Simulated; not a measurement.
**InAg: equation of state with PBEsol**

The system is InAg.

```
In Ag
1.0
     3.46479    0.00000    0.00000
     0.00000    3.46479    0.00000
     0.00000    0.00000    3.46479
In Ag
1 1
Direct
  0.50000 0.50000 0.50000
  0.00000 0.00000 0.00000
```

The cell comes from a database or a generator and needn't be the stable form of this composition.

```
Program             : unnamed code
Task                : equation of state
Functional          : PBEsol
Potentials or basis : built-in PAW
Cutoff              : 420 eV
Density cutoff      : 1680 eV
k mesh              : 8 × 8 × 8
Occupations         : fermi-dirac, width 0.05 eV
Spin                : no spin polarisation
```

- Equilibrium volume: 20.00 Å³/atom
- Bulk modulus: 74 GPa
- Pressure derivative of the bulk modulus: 6.2

Energy against volume, from the lowest point:
| volume (Å³/atom) | energy (meV/atom) |
| --- | --- |
| 19.549 | 2.51 |
| 19.965 | 0.00 |
| 20.381 | 1.58 |
| 20.797 | 6.66 |
| 21.213 | 14.76 |
| 21.629 | 25.42 |
| 22.045 | 38.30 |

All runs of the series together: 39 s on 2 threads of Intel(R) Xeon(R) Processor @ 2.50GHz (Skylake/Cascade Lake) (shared host).
